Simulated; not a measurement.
**MgO: properties of a relaxed candidate**

Aim: for this structure of MgO, see whether it has a gap, which orbitals make up the states near it and how charge is shared, tighten the relaxation, test it by its phonons and get its elastic tensor.

Method: DFT PBE, scalar-relativistic, plane waves, PAW.

1 further run of the same task is left out (it didn't finish).

## Step 1: The structure to begin with

It takes space group P6_3/mmc (No. 194, hexagonal). Conventional cell: a = 2.982 Å, b = 2.982 Å, c = 10.078 Å, α = 90.00°, β = 90.00°, γ = 120.00°. Around Mg (site symmetry 3m) lie 6 O at 2.12 to 2.15 Å. Around O (site symmetry -3m) lie 6 Mg at 2.12 Å. O (site symmetry -6m2) has 6 Mg at 2.15 Å as nearest neighbours.

As a file:

```cif
data_structure
_symmetry_space_group_name_H-M 'P 1'
_symmetry_Int_Tables_number 1
_cell_length_a 2.9820
_cell_length_b 2.9820
_cell_length_c 10.0777
_cell_angle_alpha 90.000
_cell_angle_beta 90.000
_cell_angle_gamma 120.000
_cell_volume 77.61
loop_
_atom_site_label
_atom_site_type_symbol
_atom_site_fract_x
_atom_site_fract_y
_atom_site_fract_z
_atom_site_occupancy
Mg1 Mg 0.66667 0.33333 0.87805 1
Mg2 Mg 0.33333 0.66667 0.12195 1
Mg3 Mg 0.33333 0.66667 0.37805 1
Mg4 Mg 0.66667 0.33333 0.62195 1
O1 O 0.00000 0.00000 0.00000 1
O2 O 0.00000 0.00000 0.50000 1
O3 O 0.66667 0.33333 0.25000 1
O4 O 0.33333 0.66667 0.75000 1
```

The cell was relaxed beforehand at this level, from a generated guess; it needn't be the stable form of this composition. At a tolerance of 0.02 Å it has space group P6_3/mmc (No. 194); it has 9.70 Å³/atom, an uncorrected energy of -2.61 eV/atom over the elements.

## Step 2: Static run: bands, density of states and charges

Contents of input.yaml:

```yaml
crystal:
  lattice:
    - [2.981992037, 0.0, 0.0]
    - [-1.4909960185, 2.5824808579, 0.0]
    - [0.0, 0.0, 10.0777084887]
  atoms:
    - { symbol: Mg, position: [0.6666666667, 0.3333333333, 0.8780532827] }
    - { symbol: Mg, position: [0.3333333333, 0.6666666667, 0.1219467173] }
    - { symbol: Mg, position: [0.3333333333, 0.6666666667, 0.3780532827] }
    - { symbol: Mg, position: [0.6666666667, 0.3333333333, 0.6219467173] }
    - { symbol: O, position: [0.0, 0.0, 0.0] }
    - { symbol: O, position: [0.0, 0.0, 0.5] }
    - { symbol: O, position: [0.6666666667, 0.3333333333, 0.25] }
    - { symbol: O, position: [0.3333333333, 0.6666666667, 0.75] }
basis:
  ecutwfc: 420
kpoints:
  mp_grid: { grid: [12, 12, 4] }
  band_path:
    path:
      - [[0.0, 0.0, 0.0], [0.5, 0.0, 0.0], [0.33333333, 0.33333333, 0.0], [0.0, 0.0, 0.0], [0.0, 0.0, 0.5], [0.5, 0.0, 0.5], [0.33333333, 0.33333333, 0.5], [0.0, 0.0, 0.5]]
      - [[0.5, 0.0, 0.5], [0.5, 0.0, 0.0]]
      - [[0.33333333, 0.33333333, 0.5], [0.33333333, 0.33333333, 0.0]]
    npoints: 14
hamiltonian:
  xc: pbe
scf:
  occupations: { method: gaussian, width: 0.02 }
  n_extra_bands: 20
output:
  forces: true
  stress: true
  eigenvalues: true
  populations: true
  dos: { projected: true, de: 0.02, nscf_kmesh: { grid: [18, 18, 6] } }
  bader: true
  write_density: true
  write_potential: true
  elf: true
  volumetric_format: npy
```

Run with:

```sh
> dft run input.yaml --threads 1 --pin off --max-ram 2560MiB --backend cpu --events-out ev --progress --plain --runs-dir out
```

The program printed:

```text
Warning: RAYON_NUM_THREADS=1 ignored (pool sized by the plan → 1); use --threads N
scf.n_extra_bands = 20 over 32 filled bands (N_el = 64.0): the run solves 52 bands
Engine: dft, aarch64-unknown-linux-gnu
Pseudopotentials: kind: paw
Pseudopotential: Mg, paw, valence charge 10, recommended cutoff 420 eV (normal), Mg.paw
Pseudopotential: O, paw, valence charge 6, recommended cutoff 420 eV (normal), O.paw
Functional definition: PBE
  parameter kappa = 0.804
  parameter beta = 0.06672455060314922
  exchange = pbe_x(kappa = kappa, mu = beta*pi^2/3)
  correlation = pbe_c(beta = beta)
Crystal: 8 atoms, lattice volume = 77.608 Å³
Basis set: ecut = 420 eV, 1497 PW (Γ), exchange–correlation on 40×40×144 points (8 copies of the dense FFT grid, shifted against one another)
Bands: 52, of which v1, the nominal top of the filled ones, is band 32 counted from 1 (31 counted from 0)
Symmetry: 24 space group operations
Space group: P63/mmc (ITA 194), of the structure as read, at distance tolerance 4.3e-5 Å
k-points: 57 of 576
Non-local potential: Mg, projectors of the file, l = 0: 3, l = 1: 2, l = 2: 1
Non-local potential: O, projectors of the file, l = 0: 2, l = 1: 2, l = 2: 1
PAW form: soft (Blöchl's): semilocal exchange-correlation on the pseudo side does not see the compensation charge
PAW one-centre angular grid: Mg, 110 points (default); XC on 64 Gauss nodes
PAW one-centre angular grid: O, 110 points (default); XC on 64 Gauss nodes
Initial density: superposition of atomic densities (neutral atoms: chi_scale 0, normalization atom), corrected by the library's trained network
Initial wavefunctions: pseudopotential atomic-orbital guess
Functional: x = pbe(κ = 0.804, μ = 0.2195149727645171), c = pbe(β = 0.06672455060314922)
SCF iter   1: F=—  HF=-9975.949984 eV  |F-HF|=—  |Δ(HF+E_count)|=         —  Δρ=1.14e-3  dr2=5.77e-4  ethr=1.77e-3  ⟨swp⟩=6.1  Hψ=13233  notcnv=0  defer=379
preconditioner: auto → Resta (q_TF=auto, 2.642 Å⁻¹)  ε∞=2.5  [insulator: Δε(μ)=4.158 eV  Ē_g=19.368 eV  σ=0.020 eV  W_gap=1.00  n_scr=26 (ndim 8)  ℏωp=23.8 eV  f_vac=0.000  D(μ)=0.00/eV (n_scr^D=0)  ε∞_Penn≈2.5]
SCF iter   2: F=—  HF=-9975.949883 eV  |F-HF|=—  |Δ(HF+E_count)|=   1.01e-4  Δρ=5.31e-4  dr2=1.24e-4  ethr=9.02e-7  ⟨swp⟩=2.3  Hψ=5313  notcnv=0  defer=624
SCF iter   3: F=—  HF=-9975.950056 eV  |F-HF|=—  |Δ(HF+E_count)|=   1.72e-4  Δρ=1.00e-4  dr2=3.90e-6  ethr=1.93e-7  ⟨swp⟩=2.0  Hψ=2912  notcnv=0  defer=624
SCF iter   4: F=—  HF=-9975.949995 eV  |F-HF|=—  |Δ(HF+E_count)|=   6.01e-5  Δρ=2.78e-5  dr2=4.92e-7  ethr=6.10e-9  ⟨swp⟩=2.0  Hψ=3711  notcnv=0  defer=624
iter 5 did not close the SCF: its close was put off for the readings that it lacked (scf_convergence_deferred on its scf_iter line)
SCF iter   5: F=-9975.949996 eV  HF=-9975.949996 eV  |F-HF|=1.01e-8  |Δ(HF+E_count)|=   1.62e-7  Δρ=6.02e-6  dr2=3.53e-8  ethr=7.69e-10  ⟨swp⟩=2.0  Hψ=2723  notcnv=0  defer=624
SCF iter   6: F=-9975.949996 eV  HF=-9975.949996 eV  |F-HF|=2.61e-9  |Δ(HF+E_count)|=   4.97e-9  Δρ=1.96e-6  dr2=3.26e-9  ethr=5.51e-11  ⟨swp⟩=12.8  Hψ=20284  notcnv=0
SCF 1 converged in 6 iterations: F = -9975.949996 eV  dr2 = 3.26e-9
NSCF: frozen V_eff on 129 k-points
NSCF: frozen V_eff on 148 k-points
SCF converged after 6 iterations
Free energy (F): -9975.949996 eV
Harris-Foulkes:  -9975.949996 eV  (|F-HF|=2.61e-9)
Internal energy: -9975.949996 eV  (E = F + TS)
E sigma→0 (E₀):  -9975.949996 eV
Fermi energy:    9.959569 eV
--- Per-component energies (eV) ---
  E_band       = -1204.290259
  E_kinetic    = 1019.226190
  E_local      = -6534.637213  (includes V_loc(G=0)·N_el)
  E_nonlocal   = 571.079360
  E_hartree    = 2264.462286
  E_xc         = -419.880768
  E_vxc        = -537.978079  (∫ρ·V_xc dr)
  E_paw        = -1800.361366  (= ΣΔE_a)
  E_vpaw       = -250.914108  (= ΣTr[D̂ρ^β])
  E_aug_tail   = 0.009857  (compensation charges beyond the density's cutoff)
  E_ewald      = -5075.848342
  E_smearing   = -0.000000  (= −TS)
  E_closure    = -0.000000  (closes the sum)
  Σ components = -9975.949996   (vs F -9975.949996, Δ=0.00e0)
--- Forces (eV/Å), atoms counted from 1 ---
  atom   1  Mg     0.00000000    -0.00000000     0.00042014
  atom   2  Mg    -0.00000000     0.00000000    -0.00042014
  atom   3  Mg     0.00000000     0.00000000     0.00042014
  atom   4  Mg     0.00000000    -0.00000000    -0.00042014
  atom   5  O      0.00000000    -0.00000000     0.00000000
  atom   6  O      0.00000000     0.00000000     0.00000000
  atom   7  O      0.00000000     0.00000000     0.00000000
  atom   8  O      0.00000000    -0.00000000     0.00000000
  max |Σ_I F_I| component: 4.63e-18 eV/Å
--- Stress (GPa, compression-positive) ---
        0.010612       0.000000       0.000000
        0.000000       0.010612       0.000000
        0.000000       0.000000       0.042309
  P = ⅓ Tr σ = 0.0212 GPa (0.212 kbar)
--- Band table (eV; the first three rows and the last of 57) ---
  k-point 0: bands = ["-64.8480", "-64.8441", "-64.8394", "-64.8355", "-31.6759", "-31.6361", "-31.5945", "-31.5741", "-31.5741", "-31.5702", "-31.5702", "-31.5660", "-31.5660", "-31.5621", "-31.5621", "-31.5541", "-9.4498", "-9.1264", "-8.6024", "-8.1932", "3.1118", "4.7848", "5.1045", "7.0749", "7.0749", "7.1744", "7.1744", "7.5063", "7.7593", "7.7593", "7.8761", "7.8761", "12.0430", "14.3341", "14.5662", "15.5782", "19.5323", "19.5517", "20.0283", "21.7545", "23.5720", "23.5720", "24.0202", "24.0202", "24.2233", "24.2233", "24.6975", "24.6975", "26.9122", "26.9122", "27.0665", "27.3879"]
  k-point 1: bands = ["-64.8475", "-64.8449", "-64.8385", "-64.8359", "-31.6719", "-31.6454", "-31.5850", "-31.5737", "-31.5737", "-31.5711", "-31.5711", "-31.5651", "-31.5651", "-31.5625", "-31.5625", "-31.5582", "-9.4163", "-9.1982", "-8.5183", "-8.2395", "3.2419", "4.1932", "5.7788", "7.0878", "7.0878", "7.1575", "7.1575", "7.2371", "7.7788", "7.7788", "7.8610", "7.8610", "12.3086", "13.7126", "15.0279", "15.5351", "19.4543", "19.4929", "20.3408", "21.4997", "23.6338", "23.6338", "23.9645", "23.9645", "24.2488", "24.2488", "24.5928", "24.5928", "27.1022", "27.1022", "27.3259", "27.4710"]
  k-point 2: bands = ["-64.8464", "-64.8464", "-64.8370", "-64.8370", "-31.6607", "-31.6607", "-31.5726", "-31.5726", "-31.5726", "-31.5726", "-31.5696", "-31.5696", "-31.5636", "-31.5636", "-31.5636", "-31.5636", "-9.3228", "-9.3228", "-8.3635", "-8.3635", "3.6171", "3.6171", "6.5829", "6.5829", "7.1208", "7.1208", "7.1208", "7.1208", "7.8222", "7.8222", "7.8222", "7.8222", "12.9481", "12.9481", "15.3740", "15.3740", "19.4292", "19.4292", "20.9278", "20.9278", "23.7941", "23.7941", "23.7941", "23.7941", "24.3918", "24.3918", "24.3918", "24.3918", "27.4343", "27.4343", "27.4343", "27.4343"]
  k-point 56: bands = ["-64.8397", "-64.8397", "-64.8313", "-64.8313", "-31.6428", "-31.6428", "-31.6190", "-31.6190", "-31.6175", "-31.6175", "-31.6013", "-31.6013", "-31.6006", "-31.6006", "-31.5615", "-31.5615", "-8.2146", "-8.2146", "-7.6904", "-7.6904", "4.1706", "4.1706", "4.6638", "4.6638", "4.7659", "4.7659", "5.3303", "5.3303", "6.4211", "6.4211", "6.6264", "6.6264", "17.5531", "17.5531", "18.1059", "18.1059", "19.2014", "19.2014", "19.6376", "19.6376", "19.6743", "19.6743", "19.9942", "19.9942", "22.9270", "22.9270", "24.8070", "24.8070", "26.4616", "26.4616", "28.7093", "28.7093"]
--- Löwdin populations: 8 sites ---
  site symbol       q [e]
     0     Mg      8.4709
     1     Mg      8.4709
     2     Mg      8.4709
     3     Mg      8.4709
     4      O      7.3849
     5      O      7.3849
     6      O      7.3776
     7      O      7.3776
  spilling = 0.009239 (of n_electrons = 64.000000)
--- Bader charges: 8 sites ---
  site symbol  charge [e]  shift [e]
     0     Mg      1.7112     0.0039
     1     Mg      1.7112     0.0039
     2     Mg      1.7112     0.0039
     3     Mg      1.7112     0.0039
     4      O     -1.7202     0.0044
     5      O     -1.7202     0.0044
     6      O     -1.7022     0.0034
     7      O     -1.7022     0.0034
  estimated error of the sums over rays = 1.9e-4 e
```

Run time: 2.2 min. Hardware: 1 thread of Arm Neoverse N1, shared host; peak memory 0.55 GiB.

By site:

| atom | Löwdin electrons | Bader charge (e) | Bader volume (Å³) |
| --- | --- | --- | --- |
| Mg1 | 8.47 | +1.71 | 4.7 |
| Mg2 | 8.47 | +1.71 | 4.7 |
| Mg3 | 8.47 | +1.71 | 4.7 |
| Mg4 | 8.47 | +1.71 | 4.7 |
| O5 | 7.38 | -1.72 | 14.6 |
| O6 | 7.38 | -1.72 | 14.6 |
| O7 | 7.38 | -1.70 | 14.9 |
| O8 | 7.38 | -1.70 | 14.9 |

The Löwdin counts miss 0.59 of the 64 electrons, which the atomic orbitals do not span, so they are no charges.

From bands.tsv, the levels nearest the gap at the path's corners, in eV from the valence-band top:

```tsv
point	band 29	band 30	band 31	band 32	band 33	band 34	band 35	band 36
Γ	-0.12	-0.12	0.00	0.00	4.17	6.46	6.69	7.70
M	-1.37	-1.00	-0.79	-0.66	7.50	8.49	9.30	9.47
K	-2.11	-1.30	-1.30	-1.06	9.73	9.73	9.91	10.53
Γ	-0.12	-0.12	0.00	0.00	4.17	6.46	6.69	7.70
A	-0.05	-0.05	-0.05	-0.05	5.07	5.07	7.50	7.50
L	-1.36	-1.36	-0.72	-0.72	8.07	8.07	9.49	9.49
H	-1.45	-1.45	-1.25	-1.25	9.68	9.68	10.23	10.23
A	-0.05	-0.05	-0.05	-0.05	5.07	5.07	7.50	7.50
L	-1.36	-1.36	-0.72	-0.72	8.07	8.07	9.49	9.49
M	-1.37	-1.00	-0.79	-0.66	7.50	8.49	9.30	9.47
H	-1.45	-1.45	-1.25	-1.25	9.68	9.68	10.23	10.23
K	-2.11	-1.30	-1.30	-1.06	9.73	9.73	9.91	10.53
```

Highest filled and lowest empty level along the path:

```
distance (1/Å)  highest filled (eV)  lowest empty (eV)
          0.00                 0.00               4.17
          0.35                -0.13               5.21
          0.70                -0.41               6.86
          1.04                -0.63               7.49
          1.32                -0.72               7.58
          1.52                -1.00               8.12
          1.72                -1.06               8.96
          1.92                -1.06               9.73
          2.32                -1.05               8.70
          2.72                -0.51               6.56
          3.12                -0.05               4.58
          3.37                 0.00               4.19
          3.46                -0.01               4.37
          3.55                -0.03               4.68
          3.64                -0.05               5.07
          3.98                -0.19               5.89
          4.33                -0.47               7.25
          4.68                -0.69               8.00
          4.95                -0.77               8.15
          5.15                -1.01               8.65
          5.35                -1.16               9.32
          5.55                -1.25               9.68
          5.96                -0.93               8.69
          6.36                -0.49               6.99
          6.76                -0.10               5.38
          6.98                -0.71               8.01
          7.07                -0.68               7.77
          7.16                -0.67               7.58
          7.25                -0.66               7.50
          7.32                -1.25               9.68
          7.40                -1.20               9.70
          7.49                -1.10               9.72
          7.58                -1.06               9.73
```

Counts of states by energy window (eV from the valence-band top), total and by projection:

```csv
from,to,total,Mg 3s,O 2p
-4,-3,5.29,0.61,4.46
-3,-2,3.60,0.16,3.27
-2,-1,8.02,0.08,7.71
-1,0,5.32,0.01,5.21
0,1,0.02,0.00,0.02
1,2,0.00,0.00,0.00
2,3,0.00,0.00,0.00
3,4,0.00,0.00,0.00
4,5,0.06,0.03,0.00
5,6,0.24,0.13,0.04
6,7,0.53,0.30,0.10
7,8,1.40,0.67,0.19
8,9,2.13,0.91,0.21
9,10,2.95,1.01,0.19
```

Below -4 eV lie 42 or so more states.

Density in a lattice plane of the grid's cell (edges 2.98 and 10.08 Å, at 0.333 of the third edge), which holds Mg and O.

Ten even steps from '0' (0.07 e/Å³) to '9' (18.15 e/Å³):
```
00000000
00002970
00001750
00000000
00000000
00000000
00001860
00002970
00000000
00000000
00000000
00000000
00000000
00000110
00001330
00000110
00000000
00000000
00000000
00000000
```
Columns run along the first of these edges and rows up along the second, over one cell in 8 and 20 even steps from the bottom left corner. Atoms in the plane (fractional): Mg at (0.67, 0.88), Mg at (0.67, 0.62), O at (0.67, 0.25).

ELF in the same plane.

Ten even steps from ' ' (0.02) to '@' (0.82):
```
==##**::  ....  
  ....  ==--==::
  ....  --====::
++##**--        
##%%%%**::    --
++##**--        
  ....  --====::
  ....  ==--==::
==####::  ....  
##%%%%**..    ::
==**++==..    ..
                
      ..++##**--
++  ..##@@@@@@@@
##..::%%@@==**@@
++  ..##@@@@@@@@
      ..++##**==
                
==++++--..    ..
##@@%%**..    --
```
Columns run along the first of these edges and rows up along the second, over one cell in 8 and 20 even steps from the bottom left corner. Atoms in the plane (fractional): Mg at (0.67, 0.88), Mg at (0.67, 0.62), O at (0.67, 0.25).

Both are smooth fields of the valence electrons: close to the nuclei they are not physical.

Maxima of ELF outside the ion cores: 0.84 in the shell around O, 0.6 Å from O.

(Continued in part 2 of 3.)
